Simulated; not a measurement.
# ScAl3: an energy map of one atom and further scans, part 2 of 2

The task, for ScAl3: map the energy of atom 1 (Sc) over a plane and see what random moves of the atoms cost.

DFT PBEsol, scalar-relativistic, plane waves, PAW. Earlier steps stand in the parts before.

## Step 11: Point rms move = 0.204 Å

File input.yaml:

```yaml
crystal:
  lattice:
    - [4.1702315377, 0.1298776163, -0.1558209523]
    - [0.1298776163, 4.3634671512, 0.2128087793]
    - [-0.1558209523, 0.2128087793, 4.2023183633]
  atoms:
    - { symbol: Sc, position: [0.027459985, 0.0314800775, 0.0324617205] }
    - { symbol: Al, position: [0.4862064988, -0.0321567943, 0.5100380303] }
    - { symbol: Al, position: [-0.0027802165, 0.4527183583, 0.4660092699] }
    - { symbol: Al, position: [0.4891137327, 0.5479583585, -0.0085090207] }
basis:
  ecutwfc: 420
kpoints:
  mp_grid: { grid: [12, 12, 12] }
hamiltonian:
  xc: pbesol
scf:
  occupations: { method: gaussian, width: 0.15 }
output:
  forces: true
  stress: true
  eigenvalues: true
```

Launch:

```bash
dft run input.yaml --threads 2 --pin off --max-ram 5120MiB --backend cpu --events-out ev --progress --plain --runs-dir out
```

Log, shortened:

```text
Warning: RAYON_NUM_THREADS=2 ignored (pool sized by the plan → 2); use --threads N
[...]
Pseudopotentials: kind: paw
Pseudopotential: Sc, paw, valence charge 11, recommended cutoff 420 eV (normal), Sc.paw
Pseudopotential: Al, paw, valence charge 3, recommended cutoff 420 eV (normal), Al.paw
Functional definition: PBEsol
[...]
Crystal: 4 atoms, lattice volume = 76.094 Å³
Basis set: ecut = 420 eV, 1491 PW (Γ), exchange–correlation on 60×60×60 points (8 copies of the dense FFT grid, shifted against one another)
Bands: 14, of which v1, the nominal top of the filled ones, is band 10 counted from 1 (9 counted from 0)
Symmetry: 1 space group operations
Space group: P1 (ITA 1), of the structure as read, at distance tolerance 4.2e-5 Å
k-points: 868 of 1728 (time reversal used)
[...]
SCF iter   1: F=—  HF=-3685.922065 eV  |F-HF|=—  |Δ(HF+E_count)|=         —  Δρ=2.62e-3  dr2=5.93e-3  ethr=1.77e-3  ⟨swp⟩=5.4  Hψ=71494  notcnv=0
[...]
SCF iter   6: F=-3685.920043 eV  HF=-3685.920043 eV  |F-HF|=5.53e-9  |Δ(HF+E_count)|=   3.15e-8  Δρ=4.08e-6  dr2=1.25e-8  ethr=5.00e-10  ⟨swp⟩=4.6  Hψ=45471  notcnv=0
[...]
SCF converged after 6 iterations
Free energy (F): -3685.920043 eV
[...]
E sigma→0 (E₀):  -3685.909782 eV
Entropy (-TS):   -0.020522 eV (-5.131 meV/atom)
Fermi energy:    7.860635 eV
[...]
--- Forces (eV/Å), atoms counted from 1 ---
  atom   1  Sc    -1.33471652    -0.59750833    -1.30605195
  atom   2  Al     0.83634217     0.55166098     0.13899260
  atom   3  Al     0.12109048     0.98894227     0.68452946
  atom   4  Al     0.37727978    -0.94311554     0.48252526
[...]
--- Stress (GPa, compression-positive) ---
       -5.282484      -3.179559       4.538226
       -3.179559      -5.262234      -2.858371
        4.538226      -2.858372      -0.695290
  P = ⅓ Tr σ = -3.7467 GPa (-37.467 kbar)
--- Band table (eV; the first three rows and the last of 868) ---
  k-point 0: bands = ["-41.1113", "-19.9227", "-19.8796", "-19.8623", "-1.4366", "5.1506", "5.3508", "6.1231", "6.5464", "6.8049", "8.5291", "9.0713", "9.1889", "9.5683"]
[...]
```

Run time: 45 s. Hardware: 2 threads of Arm Neoverse V2, shared host; peak memory 1.2 GiB.

## Step 12: rms move = 0.367 Å

File input.yaml:

```yaml
crystal:
  lattice:
    - [4.0712986161, 0.0, 0.0]
    - [0.0, 4.0712986161, 0.0]
    - [0.0, 0.0, 4.0712986161]
  atoms:
    - { symbol: Sc, position: [-0.0503782541, 0.094628232, -0.0112586947] }
    - { symbol: Al, position: [0.4561795541, -0.0214818034, 0.4691610396] }
    - { symbol: Al, position: [0.0405805475, 0.3992163081, 0.5454758234] }
    - { symbol: Al, position: [0.5536181526, 0.5276372634, -0.0033781683] }
basis:
  ecutwfc: 420
kpoints:
  mp_grid: { grid: [12, 12, 12] }
hamiltonian:
  xc: pbesol
scf:
  occupations: { method: gaussian, width: 0.15 }
output:
  forces: true
  stress: true
  eigenvalues: true
  write_density: true
  write_potential: true
  elf: true
  volumetric_format: npy
```

Launch:

```bash
dft run input.yaml --threads 2 --pin off --max-ram 5120MiB --backend cpu --events-out ev --progress --plain --runs-dir out
```

Log:

```text
[... 31 lines left out ...]
SCF 1 converged in 6 iterations: F = -3684.020403 eV  dr2 = 5.39e-8
SCF converged after 6 iterations
Free energy (F): -3684.020403 eV
Harris-Foulkes:  -3684.020403 eV  (|F-HF|=2.03e-8)
Internal energy: -3684.002290 eV  (E = F + TS)
E sigma→0 (E₀):  -3684.011347 eV
Entropy (-TS):   -0.018113 eV (-4.528 meV/atom)
Fermi energy:    9.102625 eV
--- Per-component energies (eV) ---
  E_band       = -123.258446
  E_kinetic    = 338.899355
  E_local      = -1048.170222  (includes V_loc(G=0)·N_el)
  E_nonlocal   = 120.844558
  E_hartree    = 407.741182
  E_xc         = -224.471258
  E_vxc        = -219.798100  (∫ρ·V_xc dr)
  E_paw        = -2299.016751  (= ΣΔE_a)
  E_vpaw       = -130.514872  (= ΣTr[D̂ρ^β])
  E_aug_tail   = 0.000002  (compensation charges beyond the density's cutoff)
  E_ewald      = -980.015597
  E_core_change = 0.186442  (= ΣΔE_core)
  E_smearing   = -0.018113  (= −TS)
  E_closure    = -0.000000  (closes the sum)
  Σ components = -3684.020403   (vs F -3684.020403, Δ=0.00e0)
--- Forces (eV/Å), atoms counted from 1 ---
  atom   1  Sc     2.01771238    -6.22895475     2.63790343
  atom   2  Al     1.08596467    -0.33207261     0.37906182
  atom   3  Al    -0.62763229     5.00897466    -3.07207850
  atom   4  Al    -2.47601623     1.55199996     0.05511993
  max |Σ_I F_I| component: 5.27e-5 eV/Å
--- Stress (GPa, compression-positive) ---
        6.391519      -7.839643      -3.036360
       -7.839643      17.728721      -6.867783
       -3.036363      -6.867779      16.964073
  P = ⅓ Tr σ = 13.6948 GPa (136.948 kbar)
--- Band table (eV; the first three rows and the last of 868) ---
  k-point 0: bands = ["-39.3490", "-18.3543", "-18.2113", "-18.1408", "-0.7470", "5.8114", "6.5648", "7.4506", "7.7758", "8.0351", "9.8914", "10.2849", "10.4580", "10.5250"]
  k-point 1: bands = ["-39.3489", "-18.3562", "-18.2114", "-18.1410", "-0.6817", "5.5947", "6.5520", "7.4083", "7.7569", "8.1243", "9.8914", "10.1988", "10.6329", "10.7423"]
  k-point 2: bands = ["-39.3485", "-18.3614", "-18.2119", "-18.1414", "-0.4876", "4.9550", "6.6240", "7.4638", "7.7142", "8.2803", "9.9000", "10.0679", "10.7975", "11.3229"]
  k-point 867: bands = ["-39.3446", "-18.3843", "-18.2380", "-18.1668", "3.8314", "4.5115", "4.7340", "5.0571", "6.3077", "6.3652", "6.7575", "9.8870", "11.3380", "11.8052"]
```

Wall time 60 s (2 threads of Arm Neoverse V2, shared host); peak memory 1.1 GiB.

Density in a lattice plane of the grid's cell (edges 4.07 and 4.07 Å, at 0.989 of the third edge), which holds Sc and Al.

Values in e/Å³, 12 rows by 12 columns:
```
1.56 0.66 0.20 0.11 0.12 0.14 0.15 0.16 0.17 0.28 0.84 1.64
0.24 0.16 0.11 0.11 0.13 0.16 0.19 0.20 0.19 0.19 0.22 0.27
0.10 0.09 0.10 0.12 0.15 0.19 0.21 0.22 0.22 0.19 0.16 0.12
0.10 0.10 0.11 0.13 0.17 0.17 0.14 0.14 0.19 0.22 0.18 0.13
0.13 0.11 0.12 0.15 0.18 0.12 0.08 0.08 0.12 0.23 0.22 0.16
0.15 0.13 0.14 0.17 0.19 0.12 0.07 0.07 0.12 0.25 0.25 0.19
0.18 0.15 0.16 0.18 0.21 0.17 0.12 0.12 0.20 0.30 0.28 0.22
0.37 0.24 0.18 0.17 0.19 0.22 0.22 0.24 0.29 0.32 0.37 0.42
2.41 1.00 0.29 0.16 0.16 0.19 0.21 0.23 0.26 0.45 1.34 2.56
6.10 2.86 0.57 0.15 0.13 0.15 0.16 0.17 0.22 0.85 3.64 6.30
7.19 3.73 0.73 0.15 0.11 0.12 0.13 0.14 0.20 1.07 4.65 7.30
5.41 2.38 0.48 0.13 0.11 0.12 0.13 0.14 0.17 0.67 3.02 5.60
```
Columns run along the first of these edges and rows up along the second, over one cell in 12 and 12 even steps from the bottom left corner. Atoms in the plane (fractional): Sc at (0.95, 0.09), Al at (0.55, 0.53).

ELF in the same plane.

Ten even steps from '0' (0.04) to '9' (0.74):
```
998410013455554210258999
763100124567776421123567
210001245678887753111122
000012356788898875421000
000123456778888777653210
222234566665444567776532
433345566531000135788765
544455666310000004799876
544556676300122003799976
444456776300122004899865
223356777520000015887643
111235678742111246765321
100123567876555566532111
432112357888887764323445
885311235788887642246888
998520024577775311368988
589731012456653201589743
279841002345442101688510
489841002344432101589632
899730012345442101489987
```
Columns run along the first of these edges and rows up along the second, over one cell in 24 and 20 even steps from the bottom left corner. Atoms in the plane (fractional): Sc at (0.95, 0.09), Al at (0.55, 0.53).

Both are smooth fields of the valence electrons: close to the nuclei they are not physical.

Maxima of ELF outside the ion cores: 0.86 on the Al–Al line, 1.2 Å from Al; 0.76 beside Al, off the lines to its neighbours, 1.1 Å from Al.

## Step 13: At rms move = 0.042 Å

File input.yaml:

```yaml
crystal:
  lattice:
    - [4.0806617682, -0.0548097475, -0.0047910832]
    - [-0.0548097475, 4.0827774966, 0.0181819918]
    - [-0.0047910832, 0.0181819918, 4.052080292]
  atoms:
    - { symbol: Sc, position: [-0.0003051993, -0.0056091883, 0.0043552941] }
    - { symbol: Al, position: [0.5019388949, -0.0035028452, 0.5003863987] }
    - { symbol: Al, position: [-0.0057196682, 0.5079703192, 0.5084856397] }
    - { symbol: Al, position: [0.5040859726, 0.5011417143, -0.0132273325] }
basis:
  ecutwfc: 420
kpoints:
  mp_grid: { grid: [12, 12, 12] }
hamiltonian:
  xc: pbesol
scf:
  occupations: { method: gaussian, width: 0.15 }
output:
  forces: true
  stress: true
  eigenvalues: true
```

Launch:

```bash
dft run input.yaml --threads 2 --pin off --max-ram 5120MiB --backend cpu --events-out ev --progress --plain --runs-dir out
```

Log, shortened:

```text
Warning: RAYON_NUM_THREADS=2 ignored (pool sized by the plan → 2); use --threads N
[...]
[... 4 set-up lines as earlier in the session ...]
[...]
Crystal: 4 atoms, lattice volume = 67.496 Å³
Basis set: ecut = 420 eV, 1337 PW (Γ), exchange–correlation on 60×60×60 points (8 copies of the dense FFT grid, shifted against one another)
Bands: 14, of which v1, the nominal top of the filled ones, is band 10 counted from 1 (9 counted from 0)
[... 1 set-up line as earlier in the session ...]
Space group: P1 (ITA 1), of the structure as read, at distance tolerance 4.1e-5 Å
k-points: 868 of 1728 (time reversal used)
[...]
SCF iter   1: F=—  HF=-3686.876118 eV  |F-HF|=—  |Δ(HF+E_count)|=         —  Δρ=3.08e-3  dr2=1.73e-2  ethr=1.77e-3  ⟨swp⟩=5.2  Hψ=70784  notcnv=0
[...]
SCF iter   6: F=-3686.871032 eV  HF=-3686.871032 eV  |F-HF|=1.62e-9  |Δ(HF+E_count)|=  5.28e-10  Δρ=3.12e-6  dr2=4.97e-9  ethr=5.00e-10  ⟨swp⟩=4.7  Hψ=49681  notcnv=0
[...]
SCF converged after 6 iterations
Free energy (F): -3686.871032 eV
[...]
E sigma→0 (E₀):  -3686.863714 eV
Entropy (-TS):   -0.014636 eV (-3.659 meV/atom)
Fermi energy:    9.301886 eV
[...]
--- Forces (eV/Å), atoms counted from 1 ---
  atom   1  Sc     0.11072133     0.38330575    -0.07994412
  atom   2  Al    -0.08001597     0.11340328    -0.03614301
  atom   3  Al     0.14046252    -0.32858341    -0.24644142
  atom   4  Al    -0.17116882    -0.16812379     0.36252938
[...]
--- Stress (GPa, compression-positive) ---
        0.049824       1.962932       0.051237
        1.962932      -0.074504      -0.721602
        0.051237      -0.721602       0.924605
  P = ⅓ Tr σ = 0.3000 GPa (3.000 kbar)
--- Band table (eV; the first three rows and the last of 868) ---
  k-point 0: bands = ["-39.4086", "-18.2185", "-18.2126", "-18.2097", "-0.7773", "6.6238", "6.6928", "7.3885", "7.5197", "7.5750", "10.4663", "10.5990", "10.6132", "10.6418"]
[...]
```

Wall time 41 s (2 threads of Arm Neoverse V2, shared host); peak memory 1.1 GiB.

## Step 14: Point rms move = 0.062 Å

File input.yaml:

```yaml
crystal:
  lattice:
    - [3.8362040389, 0.0762130886, -0.1392650892]
    - [0.0762130886, 4.1533818376, -0.114640145]
    - [-0.1392650892, -0.114640145, 4.2447271519]
  atoms:
    - { symbol: Sc, position: [0.0035614123, -0.0114567847, 0.0049408524] }
    - { symbol: Al, position: [0.5039612727, 0.0200802579, 0.5014678751] }
    - { symbol: Al, position: [-0.0011137859, 0.4960863282, 0.4857981418] }
    - { symbol: Al, position: [0.4935911009, 0.4952901986, 0.0077931307] }
basis:
  ecutwfc: 420
kpoints:
  mp_grid: { grid: [12, 12, 12] }
hamiltonian:
  xc: pbesol
scf:
  occupations: { method: gaussian, width: 0.15 }
output:
  forces: true
  stress: true
  eigenvalues: true
```

Launch:

```bash
dft run input.yaml --threads 2 --pin off --max-ram 5120MiB --backend cpu --events-out ev --progress --plain --runs-dir out
```

Log, shortened:

```text
[...]
SCF converged after 6 iterations
Free energy (F): -3686.565466 eV
[...]
E sigma→0 (E₀):  -3686.555864 eV
Entropy (-TS):   -0.019204 eV (-4.801 meV/atom)
Fermi energy:    9.239212 eV
[...]
--- Forces (eV/Å), atoms counted from 1 ---
  atom   1  Sc    -0.27213099     0.32327588    -0.31058844
  atom   2  Al     0.03976344    -0.45157963     0.05582234
  atom   3  Al     0.06178971     0.22260390     0.42852044
  atom   4  Al     0.17058231    -0.09430090    -0.17376445
[...]
--- Stress (GPa, compression-positive) ---
        9.037069      -3.499763       5.368572
       -3.499763      -0.532723       2.340482
        5.368571       2.340482      -2.824658
  P = ⅓ Tr σ = 1.8932 GPa (18.932 kbar)
--- Band table (eV; the first three rows and the last of 868) ---
  k-point 0: bands = ["-39.4290", "-18.2647", "-18.2452", "-18.1938", "-0.7831", "6.1800", "6.8998", "7.0659", "7.3009", "8.4494", "10.2402", "10.4888", "10.7105", "10.8304"]
[...]
```

Wall time 39 s (2 threads of Arm Neoverse V2, shared host); peak memory 1.1 GiB.

## Step 15: At rms move = 0.245 Å

File input.yaml:

```yaml
crystal:
  lattice:
    - [4.0347238817, 0.00224205, 0.0222500936]
    - [0.00224205, 4.1352599853, -0.0233422296]
    - [0.0222500936, -0.0233422296, 4.0482294745]
  atoms:
    - { symbol: Sc, position: [-0.0425158149, 0.0302132388, -0.0065613496] }
    - { symbol: Al, position: [0.4804112202, -0.0048730862, 0.4963249063] }
    - { symbol: Al, position: [-0.0010069197, 0.5458533748, 0.5125750647] }
    - { symbol: Al, position: [0.5631115144, 0.4288064725, -0.0023386215] }
basis:
  ecutwfc: 420
kpoints:
  mp_grid: { grid: [12, 12, 12] }
hamiltonian:
  xc: pbesol
scf:
  occupations: { method: gaussian, width: 0.15 }
output:
  forces: true
  stress: true
  eigenvalues: true
```

Launch:

```bash
dft run input.yaml --threads 2 --pin off --max-ram 5120MiB --backend cpu --events-out ev --progress --plain --runs-dir out
```

Log, shortened:

```text
Warning: RAYON_NUM_THREADS=2 ignored (pool sized by the plan → 2); use --threads N
[...]
[... 4 set-up lines as earlier in the session ...]
[...]
Crystal: 4 atoms, lattice volume = 67.539 Å³
Basis set: ecut = 420 eV, 1337 PW (Γ), exchange–correlation on 54×60×60 points (8 copies of the dense FFT grid, shifted against one another)
Bands: 14, of which v1, the nominal top of the filled ones, is band 10 counted from 1 (9 counted from 0)
[... 2 set-up lines as earlier in the session ...]
k-points: 868 of 1728 (time reversal used)
[...]
SCF iter   1: F=—  HF=-3685.628682 eV  |F-HF|=—  |Δ(HF+E_count)|=         —  Δρ=3.10e-3  dr2=1.44e-2  ethr=1.77e-3  ⟨swp⟩=5.3  Hψ=71480  notcnv=0
[...]
SCF iter   6: F=-3685.624607 eV  HF=-3685.624607 eV  |F-HF|=6.09e-9  |Δ(HF+E_count)|=   2.73e-8  Δρ=4.98e-6  dr2=1.42e-8  ethr=5.00e-10  ⟨swp⟩=5.2  Hψ=54384  notcnv=0
[...]
SCF converged after 6 iterations
Free energy (F): -3685.624607 eV
[...]
E sigma→0 (E₀):  -3685.616944 eV
Entropy (-TS):   -0.015325 eV (-3.831 meV/atom)
Fermi energy:    9.242080 eV
[...]
--- Forces (eV/Å), atoms counted from 1 ---
  atom   1  Sc     3.49638421    -2.79758394     0.35327294
  atom   2  Al    -0.23397115     0.08123786    -0.04312841
  atom   3  Al     0.15959772    -0.75948187    -0.51056653
  atom   4  Al    -3.42199319     3.47580932     0.20042969
[...]
--- Stress (GPa, compression-positive) ---
        9.998958      -7.462741      -1.334928
       -7.462740       6.841399       0.883619
       -1.334927       0.883618       1.768017
  P = ⅓ Tr σ = 6.2028 GPa (62.028 kbar)
--- Band table (eV; the first three rows and the last of 868) ---
  k-point 0: bands = ["-39.3919", "-18.3481", "-18.1810", "-18.1772", "-0.7574", "6.0897", "6.5335", "7.5190", "7.5736", "7.9123", "10.1030", "10.3122", "10.6223", "10.7028"]
[...]
```

Run time: 42 s. Hardware: 2 threads of Arm Neoverse V2, shared host; peak memory 1.1 GiB.

## Step 16: The scan collected

The scan, with free energies counted from the undisturbed cell:

```
rms move (Å)  ΔE (meV/atom)  largest force (eV/Å)  shortest distance (Å)  pressure (GPa)
       0.000            0.0                  0.00                   2.88             0.0
       0.042           10.7                  0.43                   2.79             0.3
       0.062           87.1                  0.52                   2.71             1.9
       0.204          248.4                  1.96                   2.60            -3.7
       0.245          322.3                  4.88                   2.29             6.2
       0.367          723.3                  7.06                   2.22            13.7
```

## Step 17: Outcome

This closing draws on all 2 parts.

```
                                                  quantity                                       value
                    highest point (energy map of one atom)  4.283 eV/cell at (p, q) = (-0.600, -0.600)
lowest point away from the origin (energy map of one atom)            0.446 eV/cell at (-0.300, 0.000)
                     costliest cell (random displacements)    723.3 meV/atom at an rms move of 0.367 Å
```

Energy map of one atom: the undisturbed cell is the lowest computed point. Read as harmonic, the points at ±0.300 Å give force constants of 9.90 eV/Å² along p and 9.90 eV/Å² along q, so the site is nearly isotropic in this plane. Random displacements: the cost runs from 10.7 to 723.3 meV/atom. Energy over the square of the rms move lies between 5.4 and 22.6 eV/Å² per atom; a harmonic solid under isotropic random moves would keep it roughly constant, while strain and close contacts change it.
